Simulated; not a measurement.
# InAg (Pm-3m): a series of runs

Runs on InAg. Level: PBEsol. Tasks: relaxation of cell and atoms.

Everything below comes from runs of the program. Logs are shortened: lines on timing, memory, paths and dates and some standing lists are left out, and cuts for length are marked.

### 1 The crystal as given

Symmetry: Pm-3m, No. 221, cubic system. Conventional cell: a = 3.465 Å, b = 3.465 Å, c = 3.465 Å, α = 90.00°, β = 90.00°, γ = 90.00°. In (site symmetry m-3m) is surrounded by 8 Ag at 3.00 Å. Around Ag (site symmetry m-3m) lie 8 In at 3.00 Å.

The cell comes from a database or a generator and needn't be the stable form of this composition.

### 2 Relaxation of cell and atoms, PBEsol, target pressure 10 GPa, at which the enthalpy is minimised

Input file input.yaml:

```yaml
crystal:
  lattice:
    - [3.46478866, 0.0, 0.0]
    - [0.0, 3.46478866, 0.0]
    - [0.0, 0.0, 3.46478866]
  atoms:
    - { symbol: In, position: [0.5, 0.5, 0.5] }
    - { symbol: Ag, position: [0.0, 0.0, 0.0] }
kpoints:
  mp_grid: { grid: [8, 8, 8] }
scf:
  occupations: { method: fermi_dirac, width: 0.05 }
hamiltonian:
  xc: pbesol
  pseudopotentials: { kind: all_electron, lapw: { basis_error: 0.001 } }
output:
  forces: true
  stress: true
relax:
  f_tol: 0.005
  max_steps: 60
  cell: { p_target: 10 }
```

Potentials or basis: all-electron LAPW, scalar-relativistic.

Command:

```
> dft run input.yaml --threads 1 --pin off --max-ram 3072MiB --backend cpu --events-out ev --progress --plain --runs-dir out
```

The program printed:

```text
Warning: RAYON_NUM_THREADS=1 ignored (pool sized by the plan → 1); use --threads N
The last accepted step is kept in <dir> (removed where the run ends without a failure and the disk answers)
LAPW: plane waves up to 7.869 Å⁻¹, error target 1.0e-3 eV per atom; small_component_spin mean_spin; Ag in spheres of 1.456 Å, 19 of its electrons in bands, Dirac shells []; In in spheres of 1.454 Å, 21 of its electrons in bands, Dirac shells [] (how accurate: hamiltonian.pseudopotentials.lapw.basis_error, Limitations)
Engine: dft, x86_64-unknown-linux-gnu
Pseudopotentials: kind: all_electron
Pseudopotential: In, LAPW, valence charge 21, lapw/all_electron/scalar/gaussian/In, Koelling and Harmon's equation, gaussian nucleus
Pseudopotential: Ag, LAPW, valence charge 19, lapw/all_electron/scalar/gaussian/Ag, Koelling and Harmon's equation, gaussian nucleus
Functional definition: PBEsol
  exchange = pbesol_x
  correlation = pbesol_c
Crystal: 2 atoms, lattice volume = 41.594 Å³
Basis set: ecut = 235.93658093759973 eV, 341 PW (Γ), exchange–correlation at level 2
Bands: 24, of which v1, the nominal top of the filled ones, is band 20 counted from 1 (19 counted from 0)
Symmetry: 48 space group operations
Space group: Pm-3m (ITA 221), of the structure as read, at distance tolerance 3.5e-5 Å
k-points: 35 of 512
Non-local potential: In, projectors of the file, none
Non-local potential: Ag, projectors of the file, none
Initial density: superposition of atomic densities (chi_scale 0.1, normalization cell, long waves kept (reshape's long-wave potential 0.00 eV rms))
Initial wavefunctions: plane waves of lowest kinetic energy (no species holds an atomic orbital)
Functional: x = pbesol(κ = 0.804, μ = 0.12345679012345678), c = pbesol(β = 0.046)
iter 1 solved again at ethr=4.61e-4 eV; its pass at ethr=1.00e-1 eV (dr2=1.84e-1 eV) is discarded
SCF iter   1: F=—  HF=-304561.903091 eV  |F-HF|=—  |Δ(HF+E_count)|=         —  Δρ=2.05e-2  dr2=1.85e-1  ethr=4.61e-4  ⟨swp⟩=2.9  Hψ=5505  notcnv=0
preconditioner: auto → Resta (q_TF=auto, 2.711 Å⁻¹)  ε∞=5.5  [insulator: Δε(μ)=0.314 eV  Ē_g=13.232 eV  σ=0.050 eV  W_gap=0.72  n_scr=18 (ndim 8)  ℏωp=28.2 eV  f_vac=0.000  D(μ)=0.62/eV (n_scr^D=0)  ε∞_Penn≈5.5]
SCF iter   2: F=—  HF=-304561.647863 eV  |F-HF|=—  |Δ(HF+E_count)|=   2.55e-1  Δρ=7.04e-3  dr2=3.95e-2  ethr=4.61e-4  ⟨swp⟩=3.0  Hψ=2779  notcnv=0
preconditioner: auto → Kerker (q_TF=auto, 2.711 Å⁻¹)  [metal: Δε(μ)=0.104 eV  Ē_g=13.833 eV  σ=0.050 eV  W_gap=0.47  n_scr=18 (ndim 8)  ℏωp=28.2 eV  f_vac=0.000  D(μ)=0.49/eV (n_scr^D=0)]
SCF iter   3: F=—  HF=-304561.488111 eV  |F-HF|=—  |Δ(HF+E_count)|=   1.60e-1  Δρ=5.87e-3  dr2=1.41e-2  ethr=9.89e-5  ⟨swp⟩=3.0  Hψ=2693  notcnv=0
SCF iter   4: F=—  HF=-304561.482723 eV  |F-HF|=—  |Δ(HF+E_count)|=   5.39e-3  Δρ=2.79e-3  dr2=3.93e-3  ethr=3.52e-5  ⟨swp⟩=2.0  Hψ=2409  notcnv=0
SCF iter   5: F=—  HF=-304561.482435 eV  |F-HF|=—  |Δ(HF+E_count)|=   2.87e-4  Δρ=1.27e-3  dr2=9.14e-4  ethr=9.82e-6  ⟨swp⟩=2.0  Hψ=2409  notcnv=0
iter 6 solved again at ethr=1.91e-7 eV; its pass at ethr=2.28e-6 eV (dr2=7.63e-5 eV) is discarded
SCF iter   6: F=—  HF=-304561.482590 eV  |F-HF|=—  |Δ(HF+E_count)|=   1.55e-4  Δρ=3.76e-4  dr2=7.63e-5  ethr=1.91e-7  ⟨swp⟩=2.0  Hψ=4129  notcnv=0
SCF iter   7: F=—  HF=-304561.482582 eV  |F-HF|=—  |Δ(HF+E_count)|=   8.52e-6  Δρ=1.32e-4  dr2=5.12e-6  ethr=1.91e-7  ⟨swp⟩=2.0  Hψ=2409  notcnv=0
SCF iter   8: F=—  HF=-304561.482581 eV  |F-HF|=—  |Δ(HF+E_count)|=   2.68e-7  Δρ=2.00e-5  dr2=1.30e-7  ethr=1.28e-8  ⟨swp⟩=2.0  Hψ=2409  notcnv=0
SCF iter   9: F=-304561.482581 eV  HF=-304561.482581 eV  |F-HF|=1.16e-8  |Δ(HF+E_count)|=   6.31e-8  Δρ=5.80e-6  dr2=2.93e-8  ethr=3.26e-10  ⟨swp⟩=2.2  Hψ=2418  notcnv=0
SCF 1 converged in 9 iterations: F = -304561.482581 eV  dr2 = 2.93e-8
relax step   1: F+E_penalty+E_count = -304561.48258130 eV  Δ(F+E_penalty+E_count) = +0.000e0 eV  max|allowed force component| = 1.512e-30 eV/Å  Δτ_max = 0.0000 Å  P = -2.558 GPa  Ω = 41.594 Å³  (9 SCF iters, accepted)
Crystal: 2 atoms, lattice volume = 35.803 Å³
Basis set: ecut = 260.7389678496616 eV, 341 PW (Γ), exchange–correlation at level 2
Initial density: handed on by an earlier stage of this run
Initial wavefunctions: those handed on with the density
iter 1 solved again at ethr=1.27e-5 eV; its pass at ethr=1.00e-1 eV (dr2=5.09e-3 eV) is discarded
SCF iter   1: F=—  HF=-304561.370344 eV  |F-HF|=—  |Δ(HF+E_count)|=         —  Δρ=3.21e-3  dr2=5.15e-3  ethr=1.27e-5  ⟨swp⟩=4.2  Hψ=4652  notcnv=0
preconditioner: auto → Kerker (q_TF=auto, 2.779 Å⁻¹)  [metal: Δε(μ)=0.016 eV  Ē_g=14.679 eV  σ=0.050 eV  W_gap=0.08  n_scr=18 (ndim 8)  ℏωp=30.4 eV  f_vac=0.000  D(μ)=1.02/eV (n_scr^D=6)]
SCF iter   2: F=—  HF=-304561.366836 eV  |F-HF|=—  |Δ(HF+E_count)|=   3.51e-3  Δρ=1.10e-3  dr2=6.60e-4  ethr=1.27e-5  ⟨swp⟩=2.1  Hψ=2390  notcnv=0
SCF iter   3: F=—  HF=-304561.366363 eV  |F-HF|=—  |Δ(HF+E_count)|=   4.72e-4  Δρ=1.28e-3  dr2=9.88e-4  ethr=1.65e-6  ⟨swp⟩=2.0  Hψ=2385  notcnv=0
SCF iter   4: F=—  HF=-304561.366101 eV  |F-HF|=—  |Δ(HF+E_count)|=   2.62e-4  Δρ=6.99e-4  dr2=3.12e-4  ethr=1.65e-6  ⟨swp⟩=2.0  Hψ=2385  notcnv=0
SCF iter   5: F=—  HF=-304561.366050 eV  |F-HF|=—  |Δ(HF+E_count)|=   5.09e-5  Δρ=2.75e-4  dr2=5.93e-5  ethr=7.81e-7  ⟨swp⟩=2.0  Hψ=2385  notcnv=0
iter 6 solved again at ethr=8.92e-9 eV; its pass at ethr=1.48e-7 eV (dr2=3.57e-6 eV) is discarded
SCF iter   6: F=—  HF=-304561.366018 eV  |F-HF|=—  |Δ(HF+E_count)|=   3.22e-5  Δρ=7.56e-5  dr2=3.56e-6  ethr=8.92e-9  ⟨swp⟩=2.0  Hψ=4107  notcnv=0
SCF iter   7: F=—  HF=-304561.366017 eV  |F-HF|=—  |Δ(HF+E_count)|=   5.97e-7  Δρ=2.82e-5  dr2=4.24e-7  ethr=8.90e-9  ⟨swp⟩=2.0  Hψ=2385  notcnv=0
SCF iter   8: F=-304561.366017 eV  HF=-304561.366017 eV  |F-HF|=2.56e-9  |Δ(HF+E_count)|=   5.43e-8  Δρ=7.03e-6  dr2=2.31e-8  ethr=1.06e-9  ⟨swp⟩=2.0  Hψ=2385  notcnv=0
SCF 2 converged in 8 iterations: F = -304561.366017 eV  dr2 = 2.31e-8
relax step   2: F+E_penalty+E_count = -304561.36601733 eV  Δ(F+E_penalty+E_count) = +1.166e-1 eV  max|allowed force component| = 6.245e-31 eV/Å  Δτ_max = 0.0000 Å  P = +10.973 GPa  Ω = 35.803 Å³  (8 SCF iters, accepted)
Crystal: 2 atoms, lattice volume = 36.165 Å³
Basis set: ecut = 258.99600237039806 eV, 341 PW (Γ), exchange–correlation at level 2
iter 1 solved again at ethr=1.10e-7 eV; its pass at ethr=1.00e-1 eV (dr2=4.40e-5 eV) is discarded
SCF iter   1: F=—  HF=-304561.389431 eV  |F-HF|=—  |Δ(HF+E_count)|=         —  Δρ=2.23e-4  dr2=2.25e-5  ethr=1.10e-7  ⟨swp⟩=4.1  Hψ=4616  notcnv=0
preconditioner: auto → Kerker (q_TF=auto, 2.775 Å⁻¹)  [metal: Δε(μ)=0.022 eV  Ē_g=14.644 eV  σ=0.050 eV  W_gap=0.11  n_scr=18 (ndim 8)  ℏωp=30.2 eV  f_vac=0.000  D(μ)=0.98/eV (n_scr^D=6)]
SCF iter   2: F=—  HF=-304561.389418 eV  |F-HF|=—  |Δ(HF+E_count)|=   1.38e-5  Δρ=9.54e-5  dr2=4.35e-6  ethr=5.63e-8  ⟨swp⟩=2.0  Hψ=2385  notcnv=0
SCF iter   3: F=—  HF=-304561.389416 eV  |F-HF|=—  |Δ(HF+E_count)|=   1.40e-6  Δρ=9.35e-5  dr2=4.89e-6  ethr=1.09e-8  ⟨swp⟩=2.0  Hψ=2385  notcnv=0
SCF iter   4: F=—  HF=-304561.389415 eV  |F-HF|=—  |Δ(HF+E_count)|=   1.62e-6  Δρ=3.49e-5  dr2=7.68e-7  ethr=1.09e-8  ⟨swp⟩=2.0  Hψ=2385  notcnv=0
SCF iter   5: F=—  HF=-304561.389415 eV  |F-HF|=—  |Δ(HF+E_count)|=   1.22e-7  Δρ=1.47e-5  dr2=1.60e-7  ethr=1.92e-9  ⟨swp⟩=2.0  Hψ=2385  notcnv=0
iter 6 solved again at ethr=2.52e-11 eV; its pass at ethr=4.00e-10 eV (dr2=1.01e-8 eV) is discarded
SCF iter   6: F=-304561.389415 eV  HF=-304561.389415 eV  |F-HF|=2.91e-9  |Δ(HF+E_count)|=   1.23e-7  Δρ=4.79e-6  dr2=1.01e-8  ethr=2.52e-11  ⟨swp⟩=2.0  Hψ=4107  notcnv=0
SCF 3 converged in 6 iterations: F = -304561.389415 eV  dr2 = 1.01e-8
relax step   3: F+E_penalty+E_count = -304561.38941468 eV  Δ(F+E_penalty+E_count) = -2.340e-2 eV  max|allowed force component| = 3.944e-31 eV/Å  Δτ_max = 0.0000 Å  P = +9.749 GPa  Ω = 36.165 Å³  (6 SCF iters, accepted)
Crystal: 2 atoms, lattice volume = 36.090 Å³
Basis set: ecut = 259.3540601226554 eV, 341 PW (Γ), exchange–correlation at level 2
iter 1 solved again at ethr=5.82e-9 eV; its pass at ethr=1.00e-1 eV (dr2=2.33e-6 eV) is discarded
SCF iter   1: F=—  HF=-304561.384802 eV  |F-HF|=—  |Δ(HF+E_count)|=         —  Δρ=4.66e-5  dr2=9.16e-7  ethr=5.82e-9  ⟨swp⟩=4.9  Hψ=4652  notcnv=0
preconditioner: auto → Kerker (q_TF=auto, 2.775 Å⁻¹)  [metal: Δε(μ)=0.015 eV  Ē_g=14.656 eV  σ=0.050 eV  W_gap=0.08  n_scr=18 (ndim 8)  ℏωp=30.3 eV  f_vac=0.000  D(μ)=0.99/eV (n_scr^D=6)]
SCF iter   2: F=—  HF=-304561.384802 eV  |F-HF|=—  |Δ(HF+E_count)|=   5.19e-7  Δρ=2.04e-5  dr2=1.83e-7  ethr=2.29e-9  ⟨swp⟩=2.0  Hψ=2385  notcnv=0
SCF iter   3: F=—  HF=-304561.384802 eV  |F-HF|=—  |Δ(HF+E_count)|=   5.26e-8  Δρ=1.94e-5  dr2=1.97e-7  ethr=4.58e-10  ⟨swp⟩=2.0  Hψ=2385  notcnv=0
SCF iter   4: F=-304561.384802 eV  HF=-304561.384802 eV  |F-HF|=6.40e-10  |Δ(HF+E_count)|=   6.14e-8  Δρ=7.22e-6  dr2=3.08e-8  ethr=4.58e-10  ⟨swp⟩=2.0  Hψ=2385  notcnv=0
SCF 4 converged in 4 iterations: F = -304561.384802 eV  dr2 = 3.08e-8
relax step   4: F+E_penalty+E_count = -304561.38480172 eV  Δ(F+E_penalty+E_count) = +4.613e-3 eV  max|allowed force component| = 7.231e-31 eV/Å  Δτ_max = 0.0000 Å  P = +9.996 GPa  Ω = 36.090 Å³  (4 SCF iters, accepted)
iter 1 solved again at ethr=4.20e-11 eV; its pass at ethr=1.00e-1 eV (dr2=1.68e-8 eV) is discarded
SCF iter   1: F=—  HF=-304561.384803 eV  |F-HF|=—  |Δ(HF+E_count)|=         —  Δρ=5.80e-6  dr2=1.68e-8  ethr=4.20e-11  ⟨swp⟩=3.4  Hψ=4109  notcnv=0
SCF iter   2: F=-304561.384803 eV  HF=-304561.384803 eV  |F-HF|=4.95e-9  |Δ(HF+E_count)|=   3.20e-8  Δρ=4.77e-6  dr2=1.34e-8  ethr=4.20e-11  ⟨swp⟩=2.0  Hψ=2385  notcnv=0
SCF 5 converged in 2 iterations: F = -304561.384803 eV  dr2 = 1.34e-8
relax step   5: F+E_penalty+E_count = -304561.38480335 eV  Δ(F+E_penalty+E_count) = -1.627e-6 eV  max|allowed force component| = 6.574e-31 eV/Å  Δτ_max = 0.0000 Å  P = +9.996 GPa  Ω = 36.090 Å³  stress off target by 4.10e-3 GPa  SCF on the basis re-selected at this cell (its energy is not comparable with the rows above)  (2 SCF iters)
basis re-selected at this cell: Δ(F+E_penalty+E_count) = -1.627e-6 eV, ΔP = -0.000 GPa vs the last step (what re-selecting the basis moved, after the strain that the cell walked since its last selection, with what the two solves' SCF thresholds leave and, on support functions, any second-order correction that the steps lacked; it is no measure of the basis error at this ecutwfc). This SCF's stress stands 4.10e-3 GPa from its target on what of the cell is left free (relax.cell.stress_tol is 5.00e-2 GPa) and its largest allowed force component is 6.57e-31 eV/Å (relax.f_tol is 5.00e-3 eV/Å): within both
SCF converged after 2 iterations
Free energy (F): -304561.384803 eV
Harris-Foulkes:  -304561.384803 eV  (|F-HF|=4.95e-9)
Internal energy: -304561.377578 eV  (E = F + TS)
E sigma→0 (E₀):  -304561.381191 eV
Entropy (-TS):   -0.007226 eV (-3.613 meV/atom)
Fermi energy:    19.862715 eV
--- Per-component energies (eV) ---
  E_band       = -634.984324
  E_kinetic    = 319068.553270
  E_xc         = -8279.073120
  E_electrostatic = -615350.857727  (all electrons and nuclei)
  E_smearing   = -0.007226  (= −TS)
  E_closure    = 0.000000  (closes the sum)
  E_atoms      = -304555.304959  (free atoms, spherical and without spin; not in F)
  Σ components = -304561.384803   (vs F -304561.384803, Δ=0.00e0)
  Basis errors (estimates in eV, not in F): energy 3.1e-4 per atom: plane waves 3.0e-4 (1.6e-4 summed), levels above the bands 5.1e-24, relativity 1.6e-8, radial functions 1.7e-5, core shells 1.4e-6; eigenvalues (radial functions only) 9.1e-7; not estimated: angular momenta, meshes, grids; target (lapw.basis_error) 1.0e-3; muffin-tin radii Ag 1.389 Å, In 1.387 Å
--- Forces (eV/Å), atoms counted from 1 ---
  atom   1  In    -0.00000000    -0.00000000     0.00000000
  atom   2  Ag     0.00000000     0.00000000     0.00000000
  max |Σ_I F_I| component: 7.89e-31 eV/Å
--- Stress (GPa, compression-positive) ---
        9.995901       0.000000      -0.000000
        0.000000       9.995901       0.000000
       -0.000000       0.000000       9.995901
  P = ⅓ Tr σ = 9.9959 GPa (99.959 kbar)
--- Relaxed structure (4 steps of the walk, 4 accepted, 1 SCFs on fresh bases) ---
  F+E_penalty+E_count = -304561.38480335 eV   max|allowed force component| = 6.574e-31 eV/Å   (the final SCF, on the basis selected at the relaxed cell)
  cell:  # Å, volume = 36.0897 Å³
    - [3.3046682240509315, -2.5804451989250855e-34, -1.0271626370065257e-33]
    - [2.555367986107543e-34, 3.3046682240509315, 0.0]
    - [-9.62964972193618e-34, 0.0, 3.3046682240509315]
  atoms:
    - { symbol: In, position: [0.5, 0.5, 0.5] }
    - { symbol: Ag, position: [-2.6866462319440886e-34, 1.7370557534122967e-36, 6.582679185052151e-50] }
```

Wall time 65 s (1 thread of Intel Xeon at 2.50GHz (Skylake/Cascade Lake), shared host); peak memory 0.35 GiB.

What came out:

* Free energy: -304561.3848 eV
* Relaxed volume: 18.04 Å³/atom
* Relaxed cell: a = 3.305 Å, b = 3.305 Å, c = 3.305 Å, α = 90.00°, β = 90.00°, γ = 90.00°
* Space group after relaxing (to 0.05 Å): Pm-3m (No. 221)
* Energy change on relaxing (the enthalpy is what falls): +48.9 meV/atom
* Ionic steps: 5
* Pressure after relaxing: 10.0 GPa

The path:
```csv
step,energy change (eV),largest force (eV/Å),volume (Å³)
1,0.0000,0.0000,41.59
2,0.1166,0.0000,35.80
3,0.0932,0.0000,36.16
4,0.0978,0.0000,36.09
5,0.0978,0.0000,36.09
```

Final structure:
```
In Ag
1.0
     3.30467    0.00000    0.00000
     0.00000    3.30467    0.00000
     0.00000    0.00000    3.30467
In Ag
1 1
Cartesian
  1.6523 1.6523 1.6523
  0.0000 0.0000 0.0000
```

[end of part 1 of 2]
